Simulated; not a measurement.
# CrCl3: a trial structure relaxed

Where does CrCl3 go from the start given, structure listed in a database for this formula (P-1, No. 2)?

Method: DFT PBE, scalar-relativistic, plane waves, PAW.

## 1. Starting point

The structure is triclinic, space group P-1 (No. 2). Conventional cell: a = 5.996 Å, b = 5.996 Å, c = 6.290 Å, α = 98.59°, β = 98.71°, γ = 119.95°. Around Cr (site symmetry 1) lie 6 Cl at 2.35 Å. Cl (site symmetry 1) has 2 Cr at 2.35 Å as nearest neighbours.

As a file:

```
Cr Cl
1.0
     5.99597    0.00000    0.00000
    -2.99395    5.19511    0.00000
    -0.95213   -1.63350    5.99906
Cr Cl
2 6
Direct
  0.16669 0.83327 0.00000
  0.83331 0.16673 0.00000
  0.07391 0.42991 0.77755
  0.57034 0.92567 0.22233
  0.78632 0.78665 0.77658
  0.21368 0.21335 0.22342
  0.42966 0.07433 0.77767
  0.92609 0.57009 0.22245
```

## 2. A first look at the start

input.yaml

```yaml
crystal:
  lattice:
    - [5.9959697142, 0.0, 0.0]
    - [-2.9939539373, 5.1951073216, 0.0]
    - [-0.9521325814, -1.6335001831, 5.9990567184]
  atoms:
    - { symbol: Cr, position: [0.16669417, 0.83326796, 0.99999691], spin: 3.0 }
    - { symbol: Cr, position: [0.83330583, 0.16673204, 3.09e-06], spin: 3.0 }
    - { symbol: Cl, position: [0.07390778, 0.42990995, 0.77754879] }
    - { symbol: Cl, position: [0.5703443, 0.9256745, 0.22233403] }
    - { symbol: Cl, position: [0.78631975, 0.78664955, 0.77657974] }
    - { symbol: Cl, position: [0.21368025, 0.21335045, 0.22342026] }
    - { symbol: Cl, position: [0.4296557, 0.0743255, 0.77766597] }
    - { symbol: Cl, position: [0.92609222, 0.57009005, 0.22245121] }
basis:
  ecutwfc: 420
kpoints:
  mp_grid: { grid: [4, 4, 4] }
hamiltonian:
  xc: pbe
scf:
  occupations: { method: gaussian, width: 0.1 }
  lower_state_search: "off"
output:
  forces: true
  stress: true
  eigenvalues: true
  populations: true
magnetization:
  spin_polarized: true
```

Started as:

```
dft run input.yaml --threads 4 --pin off --max-ram 10240MiB --backend cpu --events-out ev --progress --plain --runs-dir out
```

The program printed:

```text
Warning: RAYON_NUM_THREADS=4 ignored (pool sized by the plan → 4); use --threads N
Engine: dft, x86_64-unknown-linux-gnu
Pseudopotentials: kind: paw
Pseudopotential: Cr, paw, valence charge 14, recommended cutoff 420 eV (normal), Cr.paw
Pseudopotential: Cl, paw, valence charge 7, recommended cutoff 420 eV (normal), Cl.paw
Functional definition: PBE
  parameter kappa = 0.804
  parameter beta = 0.06672455060314922
  exchange = pbe_x(kappa = kappa, mu = beta*pi^2/3)
  correlation = pbe_c(beta = beta)
Crystal: 8 atoms, lattice volume = 186.869 Å³
Basis set: ecut = 420 eV, 3647 PW (Γ), exchange–correlation on 90×90×90 points (8 copies of the dense FFT grid, shifted against one another)
Bands: 46, of which v1, the nominal top of the filled ones, is band 35 counted from 1 (34 counted from 0)
Symmetry: 2 space group operations
Space group: P-1 (ITA 2), of the structure as read, at distance tolerance 5.7e-5 Å
Magnetic group: BNS 2.4 (UNI 4), of the structure as read, at distance tolerance 5.7e-5 Å
k-points: 36 of 64
Non-local potential: Cr, projectors of the file, l = 0: 3, l = 1: 2, l = 2: 3, l = 3: 1
Non-local potential: Cl, projectors of the file, l = 0: 2, l = 1: 2, l = 2: 2
PAW form: soft (Blöchl's): semilocal exchange-correlation on the pseudo side does not see the compensation charge
PAW one-centre angular grid: Cr, 590 points (default); XC on 64 Gauss nodes
PAW one-centre angular grid: Cl, 110 points (default); XC on 64 Gauss nodes
Initial density: superposition of atomic densities (chi_scale 0.1, normalization cell, long waves kept (reshape's long-wave potential 0.18 eV rms))
Starting moments: Σ|m| = 6 μB on 2 of 8 sites
Initial wavefunctions: pseudopotential atomic-orbital guess
Functional: x = pbe(κ = 0.804, μ = 0.2195149727645171), c = pbe(β = 0.06672455060314922)
SCF iter   1: F=—  HF=-13246.067146 eV  |F-HF|=—  |Δ(HF+E_count)|=         —  Δρ=7.40e-2 (↑7.40e-2 ↓5.29e-2)  dr2=5.31e1  dr2_m=5.30e-1  M=5.978 μB ∫|m|=6.514 μB  β_m=0.30  ethr=3.10e-3  ⟨swp⟩=7.8  Hψ=14353  notcnv=0
preconditioner: auto → Resta (q_TF=auto, 2.316 Å⁻¹)  ε∞=6.1  [insulator: Δε(μ)=0.232 eV  Ē_g=8.827 eV  σ=0.100 eV  W_gap=0.90  n_scr=38 (ndim 8)  ℏωp=20.0 eV  f_vac=0.078  D(μ)=0.74/eV (n_scr^D=0)  ε∞_Penn≈6.1]
spin=Collinear: Resta preconditioning applied to the charge; magnetization (m = ρ↑ − ρ↓) channel mixes plain (no charge-response kernel on spin).
SCF iter   2: F=—  HF=-13242.240800 eV  |F-HF|=—  |Δ(HF+E_count)|=    3.83e0  Δρ=3.44e-2 (↑3.10e-2 ↓3.44e-2)  dr2=5.68e0  dr2_m=3.13e-1  M=6.000 μB ∫|m|=6.392 μB  β_m=0.30  ethr=3.10e-3  ⟨swp⟩=3.2  Hψ=7600  notcnv=0  defer=288
Mixer restart at iter 2: flushing history
spin-set hold released at iteration 2 (the charge has settled, or the pull on large starting moments outlasts its swing): the magnetisation degrees of freedom join the quasi-Newton model from the next iteration; the mixer history was flushed
SCF iter   3: F=—  HF=-13241.449636 eV  |F-HF|=—  |Δ(HF+E_count)|=   7.91e-1  Δρ=1.63e-2 (↑1.63e-2 ↓1.59e-2)  dr2=1.11e0  dr2_m=2.84e-1  M=6.000 μB ∫|m|=6.534 μB  β_m=0.36  ethr=3.10e-3  ⟨swp⟩=3.1  Hψ=6793  notcnv=0  defer=288
SCF iter   4: F=—  HF=-13241.508165 eV  |F-HF|=—  |Δ(HF+E_count)|=   5.85e-2  Δρ=1.06e-2 (↑1.04e-2 ↓1.06e-2)  dr2=4.40e-1  dr2_m=1.19e-1  M=6.000 μB ∫|m|=6.547 μB  β_m=0.68  ethr=1.58e-3  ⟨swp⟩=2.0  Hψ=4116  notcnv=0  defer=288
SCF iter   5: F=—  HF=-13241.584927 eV  |F-HF|=—  |Δ(HF+E_count)|=   7.68e-2  Δρ=1.40e-3 (↑1.40e-3 ↓1.15e-3)  dr2=1.64e-2  dr2_m=1.76e-4  M=6.000 μB ∫|m|=6.558 μB  β_m=0.80  ethr=6.28e-4  ⟨swp⟩=2.0  Hψ=5040  notcnv=0  defer=288
SCF iter   6: F=—  HF=-13241.588896 eV  |F-HF|=—  |Δ(HF+E_count)|=   3.97e-3  Δρ=5.27e-4 (↑5.07e-4 ↓5.27e-4)  dr2=4.87e-3  dr2_m=5.71e-6  M=6.000 μB ∫|m|=6.555 μB  β_m=0.90  ethr=2.34e-5  ⟨swp⟩=2.8  Hψ=5583  notcnv=0  defer=288
SCF iter   7: F=—  HF=-13241.590514 eV  |F-HF|=—  |Δ(HF+E_count)|=   1.62e-3  Δρ=1.70e-4 (↑1.70e-4 ↓1.45e-4)  dr2=2.81e-4  dr2_m=2.97e-6  M=6.000 μB ∫|m|=6.550 μB  β_m=0.95  ethr=6.96e-6  ⟨swp⟩=2.0  Hψ=4794  notcnv=0  defer=288
SCF iter   8: F=—  HF=-13241.590692 eV  |F-HF|=—  |Δ(HF+E_count)|=   1.78e-4  Δρ=4.75e-5 (↑4.75e-5 ↓3.13e-5)  dr2=1.67e-5  dr2_m=4.65e-7  M=6.000 μB ∫|m|=6.549 μB  β_m=0.98  ethr=4.02e-7  ⟨swp⟩=2.0  Hψ=4597  notcnv=0  defer=288
SCF iter   9: F=—  HF=-13241.590753 eV  |F-HF|=—  |Δ(HF+E_count)|=   6.08e-5  Δρ=1.60e-5 (↑1.60e-5 ↓1.25e-5)  dr2=2.35e-6  dr2_m=1.22e-8  M=6.000 μB ∫|m|=6.549 μB  β_m=0.99  ethr=2.39e-8  ⟨swp⟩=2.0  Hψ=4812  notcnv=0  defer=288
SCF iter  10: F=—  HF=-13241.590755 eV  |F-HF|=—  |Δ(HF+E_count)|=   2.10e-6  Δρ=5.98e-6 (↑5.98e-6 ↓3.61e-6)  dr2=2.09e-7  dr2_m=3.13e-9  M=6.000 μB ∫|m|=6.549 μB  β_m=0.99  ethr=3.36e-9  ⟨swp⟩=2.0  Hψ=4540  notcnv=0  defer=288
SCF iter  11: F=-13241.590755 eV  HF=-13241.590755 eV  |F-HF|=2.48e-9  |Δ(HF+E_count)|=   4.70e-8  Δρ=1.64e-6 (↑1.64e-6 ↓1.32e-6)  dr2=2.51e-8  dr2_m=1.41e-10  M=6.000 μB ∫|m|=6.549 μB  ethr=1.43e-10  ⟨swp⟩=14.0  Hψ=13356  notcnv=0
SCF 1 converged in 11 iterations: F = -13241.590755 eV  dr2 = 2.51e-8
SCF converged after 11 iterations
Magnetization: 6.0000 μB (38.0000 up, 32.0000 down)
Absolute magnetization: 6.5449 μB (∫|ρ↑−ρ↓|, with the PAW one-centre terms)
Spin contamination: 0.0753 ħ² per cell (⟨S²⟩ above its minimum at these occupations)
Per-site moments (μB) at R_I (Å): [(2.6521364438167674, 0.9695966894312643), (2.652136443816768, 0.9695966894312643), (-0.008235564192782858, 0.9696818349876734), (-0.008241353715692503, 0.9695966894312643), (-0.0083145109709774, 0.970030784334847), (-0.008314510970977719, 0.9700307843348468), (-0.008241353715692583, 0.9695966894312643), (-0.008235564192782721, 0.9696818349876729)]
Free energy (F): -13241.590755 eV
Harris-Foulkes:  -13241.590755 eV  (|F-HF|=2.48e-9)
Internal energy: -13241.590755 eV  (E = F + TS)
E sigma→0 (E₀):  -13241.590755 eV
Fermi energy:    4.584658 eV
--- Per-component energies (eV) ---
  E_band       = -820.056363
  E_kinetic    = 1644.677219
  E_local      = -7112.060790  (includes V_loc(G=0)·N_el)
  E_nonlocal   = 333.269932
  E_hartree    = 2928.850687
  E_xc         = -917.824834
  E_vxc        = -1082.596741  (∫ρ·V_xc dr)
  E_paw        = -6347.900891  (= ΣΔE_a)
  E_vpaw       = -461.041004  (= ΣTr[D̂ρ^β])
  E_aug_tail   = 0.001309  (compensation charges beyond the density's cutoff)
  E_ewald      = -3770.603388
  E_smearing   = -0.000000  (= −TS)
  E_closure    = -0.000000  (closes the sum)
  Σ components = -13241.590755   (vs F -13241.590755, Δ=0.00e0)
--- Forces (eV/Å), atoms counted from 1 ---
  atom   1  Cr    -0.00194917     0.00147600    -0.00028382
  atom   2  Cr     0.00194917    -0.00147600     0.00028382
  atom   3  Cl    -0.02162196     0.00352117     0.02829148
  atom   4  Cl    -0.01320975     0.01699339    -0.02561547
  atom   5  Cl     0.00686136     0.01083417     0.01391235
  atom   6  Cl    -0.00686136    -0.01083417    -0.01391235
  atom   7  Cl     0.01320975    -0.01699339     0.02561547
  atom   8  Cl     0.02162196    -0.00352117    -0.02829148
  max |Σ_I F_I| component: 2.60e-18 eV/Å
--- Stress (GPa, compression-positive) ---
        0.976937      -0.003261      -0.000651
       -0.003261       0.972258      -0.006643
       -0.000651      -0.006642       0.782898
  P = ⅓ Tr σ = 0.9107 GPa (9.107 kbar)
--- Band table (eV; the first three rows and the last of 72) ---
  k-point 0 ↑: bands = ["-68.8869", "-68.8852", "-40.2324", "-40.2322", "-40.2293", "-40.2252", "-40.2175", "-40.2172", "-11.7198", "-10.7664", "-10.6511", "-10.6418", "-10.5535", "-10.5516", "-1.3706", "-1.2413", "-0.4973", "-0.4901", "-0.4484", "-0.3977", "-0.0389", "0.0490", "0.1340", "0.6482", "0.7276", "0.7978", "1.5514", "1.9712", "2.0071", "2.3601", "2.3932", "2.4064", "2.9161", "3.1941", "3.2502", "3.2588", "3.4894", "3.5245", "5.5150", "5.5765", "5.7480", "5.7759", "9.6087", "10.9461", "11.3831", "12.3408"]
  k-point 1 ↑: bands = ["-68.8869", "-68.8852", "-40.2324", "-40.2322", "-40.2293", "-40.2252", "-40.2175", "-40.2172", "-11.6759", "-10.8279", "-10.6476", "-10.6437", "-10.5554", "-10.5513", "-1.3698", "-0.9968", "-0.5007", "-0.4976", "-0.4250", "-0.4033", "-0.0278", "0.0662", "0.0783", "0.5626", "0.8059", "0.8592", "1.4827", "1.8715", "1.9988", "2.0458", "2.3688", "2.3697", "2.9165", "3.2211", "3.2235", "3.3626", "3.5034", "3.5046", "5.5499", "5.5510", "5.7793", "5.7841", "10.1977", "11.0267", "11.3704", "12.3966"]
  k-point 2 ↑: bands = ["-68.8869", "-68.8852", "-40.2324", "-40.2322", "-40.2293", "-40.2252", "-40.2175", "-40.2172", "-11.6252", "-10.8960", "-10.6459", "-10.6436", "-10.5595", "-10.5489", "-1.3627", "-0.6753", "-0.5099", "-0.5096", "-0.4551", "-0.3889", "-0.0536", "0.0747", "0.1402", "0.6653", "0.7573", "0.7608", "1.2827", "1.6206", "2.0063", "2.0283", "2.3447", "2.3543", "2.9164", "3.2000", "3.2563", "3.4169", "3.4771", "3.5128", "5.5352", "5.5848", "5.7799", "5.8101", "10.9892", "11.1757", "11.4771", "12.3410"]
  k-point 35 ↓: bands = ["-65.9143", "-65.9136", "-37.3160", "-37.3117", "-37.3101", "-37.3098", "-37.3014", "-37.2950", "-11.2411", "-11.0108", "-10.7242", "-10.7188", "-10.6523", "-10.6158", "-1.0433", "-0.4886", "-0.4260", "-0.2771", "-0.1266", "0.1300", "0.3574", "0.6259", "0.7752", "0.7775", "1.2008", "1.2752", "1.4333", "1.6980", "1.8682", "2.0537", "2.2781", "2.3659", "5.8318", "5.8571", "6.0937", "6.1691", "6.4059", "6.4591", "6.7192", "6.9070", "6.9437", "6.9670", "12.0384", "12.0534", "12.0552", "12.4201"]
--- Löwdin populations: 8 sites ---
  site symbol       q [e]    m [muB]
     0     Cr     13.0506     2.9304
     1     Cr     13.0506     2.9304
     2     Cl      7.2534     0.0052
     3     Cl      7.2533     0.0052
     4     Cl      7.2546     0.0052
     5     Cl      7.2546     0.0052
     6     Cl      7.2533     0.0052
     7     Cl      7.2534     0.0052
  spilling = 0.005376 (of n_electrons = 70.000000)
```

Run time: 23 s. Hardware: 4 threads of AMD EPYC 7R43 (Zen 3), shared host; peak memory 0.86 GiB.

Site by site:

| atom | moment in the atom's sphere (μB) | Löwdin electrons |
| --- | --- | --- |
| Cr1 | 2.65 | 13.05 |
| Cr2 | 2.65 | 13.05 |
| Cl3 | -0.01 | 7.25 |
| Cl4 | -0.01 | 7.25 |
| Cl5 | -0.01 | 7.25 |
| Cl6 | -0.01 | 7.25 |
| Cl7 | -0.01 | 7.25 |
| Cl8 | -0.01 | 7.25 |

The Löwdin counts miss 0.38 of the 70 electrons, which the atomic orbitals do not span, so they are no charges.

The probe gives pressure 0.9 GPa, largest force 0.04 eV/Å, gap on this mesh 1.65 eV. By this gap the next run takes a mesh of 6×6×6 and a smearing of 0.02 eV.

(Part 1 of 4 ends here.)
